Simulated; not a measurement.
# MoPt2: random packings, part 3 of 4

This session takes MoPt2 and sets out to see where random packings of this composition relax to.

DFT PBEsol, scalar-relativistic, plane waves, PAW.

## 9. The log goes on: atoms packed at random at 1.25 times the crystal's volume

Output, continued:

```text
SCF iter   2: F=—  HF=-88997.614909 eV  |F-HF|=—  |Δ(HF+E_count)|=   7.79e-4  Δρ=1.28e-3  dr2=3.16e-3  ethr=6.72e-6  ⟨swp⟩=1.0  Hψ=810  notcnv=0
SCF iter   3: F=—  HF=-88997.614531 eV  |F-HF|=—  |Δ(HF+E_count)|=   3.78e-4  Δρ=1.45e-4  dr2=5.51e-5  ethr=2.11e-6  ⟨swp⟩=1.0  Hψ=810  notcnv=0
SCF iter   4: F=—  HF=-88997.614485 eV  |F-HF|=—  |Δ(HF+E_count)|=   4.63e-5  Δρ=4.08e-5  dr2=5.02e-6  ethr=3.67e-8  ⟨swp⟩=2.0  Hψ=887  notcnv=0
iter 5 did not close the SCF: its close was put off for the readings that it lacked (scf_convergence_deferred on its scf_iter line)
SCF iter   5: F=-88997.614483 eV  HF=-88997.614483 eV  |F-HF|=2.22e-7  |Δ(HF+E_count)|=   1.36e-6  Δρ=1.32e-5  dr2=3.14e-7  ethr=3.35e-9  ⟨swp⟩=2.0  Hψ=1165  notcnv=0
SCF iter   6: F=-88997.614483 eV  HF=-88997.614483 eV  |F-HF|=1.62e-8  |Δ(HF+E_count)|=   5.17e-8  Δρ=3.48e-6  dr2=2.30e-8  ethr=2.09e-10  ⟨swp⟩=2.0  Hψ=2286  notcnv=0
SCF 9 converged in 6 iterations: F = -88997.614483 eV  dr2 = 2.30e-8
relax step   9: F+E_penalty+E_count = -88997.61448311 eV  Δ(F+E_penalty+E_count) = -5.263e-3 eV  max|allowed force component| = 4.011e-2 eV/Å  Δτ_max = 0.0142 Å  P = +0.033 GPa  Ω = 134.745 Å³  energy of the carried Pulay correction = +8.490e-3 eV  (6 SCF iters, dr2 threshold 9.00e-7 eV, accepted)
Crystal: 9 atoms, lattice volume = 134.782 Å³
Basis set: ecut = 420 eV, 2615 PW (Γ), exchange–correlation on 72×90×72 points (8 copies of the dense FFT grid, shifted against one another)
iter 1 solved again at ethr=5.89e-7 eV; its pass at ethr=3.10e-3 eV (dr2=8.84e-4 eV) is discarded
SCF iter   1: F=—  HF=-88997.614884 eV  |F-HF|=—  |Δ(HF+E_count)|=         —  Δρ=8.94e-4  dr2=8.76e-4  ethr=5.89e-7  ⟨swp⟩=2.0  Hψ=2884  notcnv=0
preconditioner: auto → Kerker (q_TF=auto, 2.777 Å⁻¹)  [metal: Δε(μ)=0.033 eV  Ē_g=6.361 eV  σ=0.100 eV  W_gap=0.18  n_scr=44 (ndim 8)  ℏωp=28.2 eV  f_vac=0.000  D(μ)=8.67/eV (n_scr^D=94)]
SCF iter   2: F=—  HF=-88997.614794 eV  |F-HF|=—  |Δ(HF+E_count)|=   9.04e-5  Δρ=4.97e-4  dr2=2.86e-4  ethr=5.84e-7  ⟨swp⟩=1.0  Hψ=810  notcnv=0
SCF iter   3: F=—  HF=-88997.614748 eV  |F-HF|=—  |Δ(HF+E_count)|=   4.65e-5  Δρ=5.50e-5  dr2=5.00e-6  ethr=1.91e-7  ⟨swp⟩=1.3  Hψ=928  notcnv=0
SCF iter   4: F=—  HF=-88997.614738 eV  |F-HF|=—  |Δ(HF+E_count)|=   1.00e-5  Δρ=1.29e-5  dr2=3.55e-7  ethr=3.33e-9  ⟨swp⟩=2.0  Hψ=1112  notcnv=0
iter 5 did not close the SCF: its close was put off for the readings that it lacked (scf_convergence_deferred on its scf_iter line)
SCF iter   5: F=-88997.614737 eV  HF=-88997.614738 eV  |F-HF|=1.85e-8  |Δ(HF+E_count)|=   6.41e-8  Δρ=3.26e-6  dr2=2.51e-8  ethr=2.37e-10  ⟨swp⟩=2.0  Hψ=1131  notcnv=0
SCF iter   6: F=-88997.614738 eV  HF=-88997.614738 eV  |F-HF|=1.30e-9  |Δ(HF+E_count)|=   4.99e-9  Δρ=8.04e-7  dr2=1.72e-9  ethr=1.67e-11  ⟨swp⟩=2.0  Hψ=2175  notcnv=0
SCF 10 converged in 6 iterations: F = -88997.614738 eV  dr2 = 1.72e-9
relax step  10: F+E_penalty+E_count = -88997.61473750 eV  Δ(F+E_penalty+E_count) = -2.544e-4 eV  max|allowed force component| = 4.255e-2 eV/Å  Δτ_max = 0.0085 Å  P = -0.089 GPa  Ω = 134.782 Å³  energy of the carried Pulay correction = +8.479e-3 eV  (6 SCF iters, dr2 threshold 1.01e-7 eV, accepted)
Crystal: 9 atoms, lattice volume = 134.752 Å³
Basis set: ecut = 420 eV, 2613 PW (Γ), exchange–correlation on 72×90×72 points (8 copies of the dense FFT grid, shifted against one another)
iter 1 solved again at ethr=9.97e-8 eV; its pass at ethr=3.10e-3 eV (dr2=1.50e-4 eV) is discarded
SCF iter   1: F=—  HF=-88997.614971 eV  |F-HF|=—  |Δ(HF+E_count)|=         —  Δρ=4.27e-4  dr2=1.54e-4  ethr=9.97e-8  ⟨swp⟩=2.1  Hψ=2750  notcnv=0
preconditioner: auto → Kerker (q_TF=auto, 2.777 Å⁻¹)  [metal: Δε(μ)=0.020 eV  Ē_g=6.357 eV  σ=0.100 eV  W_gap=0.11  n_scr=44 (ndim 8)  ℏωp=28.3 eV  f_vac=0.000  D(μ)=8.63/eV (n_scr^D=94)]
SCF iter   2: F=—  HF=-88997.614954 eV  |F-HF|=—  |Δ(HF+E_count)|=   1.77e-5  Δρ=2.40e-4  dr2=5.20e-5  ethr=9.97e-8  ⟨swp⟩=1.0  Hψ=810  notcnv=0
SCF iter   3: F=—  HF=-88997.614954 eV  |F-HF|=—  |Δ(HF+E_count)|=   1.42e-7  Δρ=2.65e-5  dr2=1.15e-6  ethr=3.47e-8  ⟨swp⟩=2.3  Hψ=1121  notcnv=0
iter 4 did not close the SCF: its close was put off for the readings that it lacked (scf_convergence_deferred on its scf_iter line)
SCF iter   4: F=-88997.614953 eV  HF=-88997.614953 eV  |F-HF|=3.49e-8  |Δ(HF+E_count)|=   3.42e-7  Δρ=6.21e-6  dr2=5.47e-8  ethr=7.66e-10  ⟨swp⟩=2.0  Hψ=1155  notcnv=0
iter 5 did not close the SCF: its close was put off for the readings that it lacked (scf_convergence_deferred on its scf_iter line)
SCF iter   5: F=-88997.614953 eV  HF=-88997.614953 eV  |F-HF|=3.33e-9  |Δ(HF+E_count)|=   1.01e-8  Δρ=1.22e-6  dr2=4.35e-9  ethr=3.65e-11  ⟨swp⟩=2.9  Hψ=1260  notcnv=0
SCF iter   6: F=-88997.614953 eV  HF=-88997.614953 eV  |F-HF|=1.16e-10  |Δ(HF+E_count)|=  8.00e-10  Δρ=2.78e-7  dr2=1.65e-10  ethr=2.90e-12  ⟨swp⟩=1.3  Hψ=1962  notcnv=0
SCF 11 converged in 6 iterations: F = -88997.614953 eV  dr2 = 1.65e-10
relax step  11: F+E_penalty+E_count = -88997.61495328 eV  Δ(F+E_penalty+E_count) = -2.158e-4 eV  max|allowed force component| = 6.636e-3 eV/Å  Δτ_max = 0.0044 Å  P = -0.008 GPa  Ω = 134.752 Å³  energy of the carried Pulay correction = +8.488e-3 eV  (6 SCF iters, dr2 threshold 1.13e-7 eV, accepted)
Basis set: ecut = 420 eV, 2613 PW (Γ), exchange–correlation on 64×90×72 points (8 copies of the dense FFT grid, shifted against one another)
Initial wavefunctions: pseudopotential atomic-orbital guess (no wavefunctions were taken with the density)
iter 1 solved again at ethr=9.99e-8 eV; its pass at ethr=3.10e-3 eV (dr2=1.50e-4 eV) is discarded
SCF iter   1: F=—  HF=-88997.608014 eV  |F-HF|=—  |Δ(HF+E_count)|=         —  Δρ=4.73e-4  dr2=3.77e-5  ethr=9.99e-8  ⟨swp⟩=3.0  Hψ=4467  notcnv=0
SCF iter   2: F=—  HF=-88997.608041 eV  |F-HF|=—  |Δ(HF+E_count)|=   2.67e-5  Δρ=2.47e-4  dr2=9.74e-6  ethr=2.52e-8  ⟨swp⟩=1.0  Hψ=810  notcnv=0
SCF iter   3: F=—  HF=-88997.608039 eV  |F-HF|=—  |Δ(HF+E_count)|=   1.67e-6  Δρ=1.27e-5  dr2=5.42e-8  ethr=6.49e-9  ⟨swp⟩=3.0  Hψ=1488  notcnv=0
iter 4 did not close the SCF: its close was put off for the readings that it lacked (scf_convergence_deferred on its scf_iter line)
SCF iter   4: F=-88997.608039 eV  HF=-88997.608039 eV  |F-HF|=1.46e-11  |Δ(HF+E_count)|=   2.77e-8  Δρ=1.39e-6  dr2=1.04e-9  ethr=3.61e-11  ⟨swp⟩=3.0  Hψ=1548  notcnv=0
iter 5 did not close the SCF: its close was put off for the readings that it lacked (scf_convergence_deferred on its scf_iter line)
SCF iter   5: F=-88997.608039 eV  HF=-88997.608039 eV  |F-HF|=1.46e-11  |Δ(HF+E_count)|=  1.46e-10  Δρ=2.21e-7  dr2=5.02e-11  ethr=1.00e-12  ⟨swp⟩=1.0  Hψ=810  notcnv=0
SCF iter   6: F=-88997.608039 eV  HF=-88997.608039 eV  |F-HF|=2.91e-11  |Δ(HF+E_count)|=  2.91e-11  Δρ=3.95e-8  dr2=3.36e-12  ethr=1.00e-12  ⟨swp⟩=1.0  Hψ=1656  notcnv=0
SCF 12 converged in 6 iterations: F = -88997.608039 eV  dr2 = 3.36e-12
relax step  12: F+E_penalty+E_count = -88997.60803943 eV  Δ(F+E_penalty+E_count) = +6.914e-3 eV  max|allowed force component| = 6.481e-3 eV/Å  Δτ_max = 0.0000 Å  P = -0.010 GPa  Ω = 134.752 Å³  stress off target by 4.14e-2 GPa  SCF on the basis re-selected at this cell (its energy is not comparable with the rows above)  (6 SCF iters)
basis re-selected at this cell: Δ(F+E_penalty+E_count) = +6.914e-3 eV, ΔP = -0.002 GPa vs the last step (what re-selecting the basis moved, of the pressure what is left beyond the Pulay correction that the steps carried, after the strain that the cell walked since its last selection, with what the two solves' SCF thresholds leave and, on support functions, any second-order correction that the steps lacked; it is no measure of the basis error at this ecutwfc). The dense FFT grid was sized anew with the basis: this SCF ran on 32×45×36 points, the steps before it on 36×45×36, so part of this shift can come from that change (see relax.cell in the input reference). This SCF's stress stands 4.14e-2 GPa from its target on what of the cell is left free (relax.cell.stress_tol is 3.00e-1 GPa) and its largest allowed force component is 6.48e-3 eV/Å (relax.f_tol is 4.00e-2 eV/Å): within both
SCF converged after 6 iterations
Free energy (F): -88997.608039 eV
Harris-Foulkes:  -88997.608039 eV  (|F-HF|=2.91e-11)
Internal energy: -88997.564904 eV  (E = F + TS)
E sigma→0 (E₀):  -88997.586472 eV
Entropy (-TS):   -0.043135 eV (-4.793 meV/atom)
Fermi energy:    23.139384 eV
--- Per-component energies (eV) ---
  E_band       = -922.788178
  E_kinetic    = 5155.477101
  E_local      = -11255.230865  (includes V_loc(G=0)·N_el)
  E_nonlocal   = 1644.093077
  E_hartree    = 4110.503182
  E_xc         = -2114.566801
  E_vxc        = -2506.886473  (∫ρ·V_xc dr)
  E_paw        = -65328.033626  (= ΣΔE_a)
  E_vpaw       = -2181.248582  (= ΣTr[D̂ρ^β])
  E_aug_tail   = 0.001219  (compensation charges beyond the density's cutoff)
  E_ewald      = -21212.157975
  E_core_change = 2.349785  (= ΣΔE_core)
  E_smearing   = -0.043135  (= −TS)
  E_closure    = 0.000000  (closes the sum)
  Σ components = -88997.608039   (vs F -88997.608039, Δ=0.00e0)
--- Forces (eV/Å), atoms counted from 1 ---
  atom   1  Mo     0.00196435    -0.00253139     0.00622380
  atom   2  Mo    -0.00648130     0.00397317    -0.00523264
  atom   3  Mo    -0.00244027    -0.00133944     0.00244861
  atom   4  Pt    -0.00529446     0.00282610     0.00135891
  atom   5  Pt     0.00230021     0.00096165    -0.00411942
  atom   6  Pt    -0.00523575    -0.00462527    -0.00175668
  atom   7  Pt     0.00443287     0.00158155    -0.00135376
  atom   8  Pt     0.00540485    -0.00043241     0.00273070
  atom   9  Pt     0.00534946    -0.00041454    -0.00029976
  max |Σ_I F_I| component: 5.82e-7 eV/Å
--- Stress (GPa, compression-positive) ---
       -0.019045      -0.019622      -0.016395
       -0.019622      -0.008555      -0.006097
       -0.016395      -0.006097      -0.002458
  P = ⅓ Tr σ = -0.0100 GPa (-0.100 kbar)
--- Band table (eV; the first three rows and the last of 9) ---
  k-point 0: bands = ["-75.8726", "-75.8314", "-75.7772", "-75.7705", "-75.6758", "-75.6359", "-37.9573", "-37.9011", "-37.7818", "-30.1635", "-30.1379", "-30.1018", "-30.0875", "-30.0493", "-30.0300", "-30.0031", "-29.9958", "-29.9635", "-29.9251", "-29.8933", "-29.8612", "-29.8529", "-29.8422", "-29.8109", "-29.7904", "-29.7553", "-29.6881", "-12.2778", "-12.2286", "-12.1666", "-12.1306", "-12.0805", "-12.0044", "-11.8640", "-11.6891", "-11.5821", "13.6745", "15.8323", "16.4768", "16.8662", "17.0931", "17.3982", "17.5189", "17.7201", "17.8207", "17.9225", "18.0566", "18.0844", "18.2344", "18.3207", "18.4157", "18.5614", "18.7106", "18.8442", "18.8963", "19.1753", "19.3281", "19.6087", "19.6977", "19.7694", "19.9544", "20.1852", "20.3671", "20.6375", "20.7173", "20.8450", "21.0126", "21.2662", "21.3609", "21.6596", "22.0956", "22.3471", "22.6206", "22.8053", "22.9816", "23.2975", "23.5012", "23.8897", "23.9890", "24.5133", "24.9196", "25.0503", "25.4669", "26.0062", "27.1240", "27.4276", "27.9706", "28.2284", "28.5556", "29.9660"]
  k-point 1: bands = ["-75.8724", "-75.8315", "-75.7773", "-75.7705", "-75.6754", "-75.6365", "-37.9580", "-37.9016", "-37.7818", "-30.1724", "-30.1402", "-30.1104", "-30.0593", "-30.0413", "-30.0259", "-30.0041", "-29.9905", "-29.9633", "-29.9434", "-29.9063", "-29.8653", "-29.8533", "-29.8158", "-29.8027", "-29.7843", "-29.7571", "-29.7128", "-12.2761", "-12.2307", "-12.1680", "-12.1305", "-12.0852", "-12.0060", "-11.8603", "-11.6895", "-11.5826", "14.4445", "16.2150", "16.3872", "16.4847", "16.9089", "16.9901", "17.1173", "17.3446", "17.6824", "17.7121", "17.8706", "17.9364", "18.0762", "18.2569", "18.3732", "18.8005", "18.8242", "19.0212", "19.1060", "19.2811", "19.3199", "19.4936", "19.6654", "19.8194", "19.9859", "20.2143", "20.4719", "20.7720", "20.9282", "21.0182", "21.1639", "21.3301", "21.5841", "21.8449", "22.0412", "22.3166", "22.4632", "22.6759", "23.1205", "23.3929", "23.8793", "23.9128", "24.1902", "24.4109", "24.7323", "24.9890", "25.3369", "25.7005", "26.1940", "26.5543", "27.8182", "28.4489", "29.3725", "29.7991"]
  k-point 2: bands = ["-75.8724", "-75.8315", "-75.7773", "-75.7704", "-75.6754", "-75.6365", "-37.9579", "-37.9018", "-37.7818", "-30.1545", "-30.1358", "-30.1108", "-30.0800", "-30.0453", "-30.0344", "-30.0063", "-29.9802", "-29.9745", "-29.9347", "-29.9079", "-29.8633", "-29.8549", "-29.8163", "-29.7945", "-29.7898", "-29.7546", "-29.7108", "-12.2785", "-12.2319", "-12.1686", "-12.1311", "-12.0833", "-12.0033", "-11.8637", "-11.6870", "-11.5812", "14.5926", "15.7679", "16.3143", "16.4883", "16.7655", "16.9025", "17.1343", "17.3904", "17.5582", "17.6145", "17.9590", "18.0778", "18.2998", "18.3720", "18.4773", "18.5724", "18.8031", "19.0834", "19.2344", "19.3538", "19.4447", "19.6685", "19.8398", "19.9132", "20.1896", "20.2748", "20.4604", "20.5423", "20.8965", "21.1350", "21.2330", "21.3423", "21.6892", "21.7662", "22.0101", "22.2100", "22.6046", "22.8406", "23.0037", "23.3445", "23.4421", "23.8758", "24.2635", "24.4170", "24.5853", "24.9862", "25.1427", "25.3586", "26.4672", "26.7767", "27.3890", "27.8056", "28.4863", "29.6353"]
  k-point 8: bands = ["-75.8723", "-75.8304", "-75.7783", "-75.7703", "-75.6758", "-75.6364", "-37.9577", "-37.8832", "-37.8018", "-30.1642", "-30.1264", "-30.1025", "-30.0862", "-30.0469", "-30.0353", "-30.0063", "-29.9796", "-29.9441", "-29.9192", "-29.8976", "-29.8815", "-29.8624", "-29.8237", "-29.8017", "-29.7936", "-29.7648", "-29.7111", "-12.2707", "-12.2106", "-12.1726", "-12.1393", "-12.0866", "-11.9805", "-11.8827", "-11.6888", "-11.5982", "14.8588", "16.2580", "16.4712", "16.5833", "16.6847", "16.8088", "17.0417", "17.1482", "17.3448", "17.4650", "17.6830", "17.8199", "18.3065", "18.4024", "18.5591", "18.6911", "18.8839", "19.0731", "19.1622", "19.2782", "19.3951", "19.6039", "19.8636", "19.9761", "20.1487", "20.2408", "20.5275", "20.6112", "20.8338", "20.9458", "21.0019", "21.5004", "21.8149", "21.9651", "22.2478", "22.5015", "22.8903", "22.9537", "23.1779", "23.4239", "23.7183", "23.9360", "24.1281", "24.3679", "24.5970", "24.8358", "25.2055", "25.5586", "25.8769", "26.0998", "26.4555", "26.9593", "27.0313", "28.0041"]
--- Relaxed structure (11 steps of the walk, 11 accepted, 1 SCFs on fresh bases) ---
  F+E_penalty+E_count = -88997.60803943 eV   max|allowed force component| = 6.481e-3 eV/Å   (the final SCF, on the basis selected at the relaxed cell)
  cell:  # Å, volume = 134.7515 Å³
    - [4.710479425151179, -0.6653447287395232, -0.4113131762882707]
    - [-0.7142949819144667, 6.109683342514183, 0.31646154961134526]
    - [-0.4027866527185918, 0.2755730101078094, 4.805234786716928]
  atoms:
    - { symbol: Mo, position: [0.1898806435484359, 0.40069694822590013, 0.3197115269283646] }
    - { symbol: Mo, position: [0.509762117556894, 0.7201633873867297, 0.6567100468001961] }
    - { symbol: Mo, position: [0.06588799576906365, 0.9402378659843447, 0.5463601455279172] }
    - { symbol: Pt, position: [0.6242235987909707, 0.16617231174153232, 0.43007325778798744] }
    - { symbol: Pt, position: [0.7338430608279557, 0.6150095595209865, 0.21094796997569104] }
    - { symbol: Pt, position: [0.8561407883807461, 0.053395697123426504, 0.9916953244600204] }
    - { symbol: Pt, position: [-0.03520480992962163, 0.5011215035683815, 0.766264500162355] }
    - { symbol: Pt, position: [0.39622542372596853, 0.27662988903144664, 0.8731654035441219] }
    - { symbol: Pt, position: [0.28869759342958734, 0.8307502298172521, 0.10172243041334768] }
```

Wall time 50 s (2 threads of Intel Xeon 6975P-C (Granite Rapids), shared host); peak memory 0.63 GiB.

Relaxation path:

| step | energy from step 1 (eV/cell) | largest force component (eV/Å) | pressure (GPa) | volume (Å³) |
| --- | --- | --- | --- | --- |
| 1 | 0.0000 | 1.1016 | -26.89 | 167.25 |
| 2 | -2.6530 | 1.0759 | -3.58 | 145.63 |
| 3 | -3.5376 | 1.0240 | 4.78 | 138.89 |
| 4 | -4.2794 | 1.0150 | 0.58 | 138.86 |
| 5 | -5.0528 | 1.2567 | -1.94 | 138.24 |
| 6 | -5.7293 | 1.6649 | -1.15 | 136.68 |
| 7 | -6.2203 | 0.4500 | -2.72 | 136.21 |
| 8 | -6.2960 | 0.1364 | 0.00 | 134.78 |
| 9 | -6.3013 | 0.0401 | 0.03 | 134.75 |
| 10 | -6.3015 | 0.0426 | -0.09 | 134.78 |
| 11 | -6.3018 | 0.0066 | -0.01 | 134.75 |
| 12 | -6.2948 | 0.0065 | -0.01 | 134.75 |

Step 1 is the start. Step 12 repeats the geometry before on a plane-wave basis chosen anew for that cell, so the energy can jump there without any move; the table keeps such jumps.

| input's cell | before | after | change |
| --- | --- | --- | --- |
| a (Å) | 5.174 | 4.775 | -7.7 % |
| b (Å) | 6.213 | 6.159 | -0.9 % |
| c (Å) | 5.242 | 4.830 | -7.9 % |
| α (°) | 89.31 | 83.26 | -6.05° |
| β (°) | 93.96 | 100.13 | +6.17° |
| γ (°) | 95.77 | 104.89 | +9.12° |
| volume (Å³/atom) | 18.58 | 14.97 | -19.4 % |

The atom that moved most is Pt5, by 0.73 Å, apart from the change of the cell.

(Continued in part 4 of 4.)
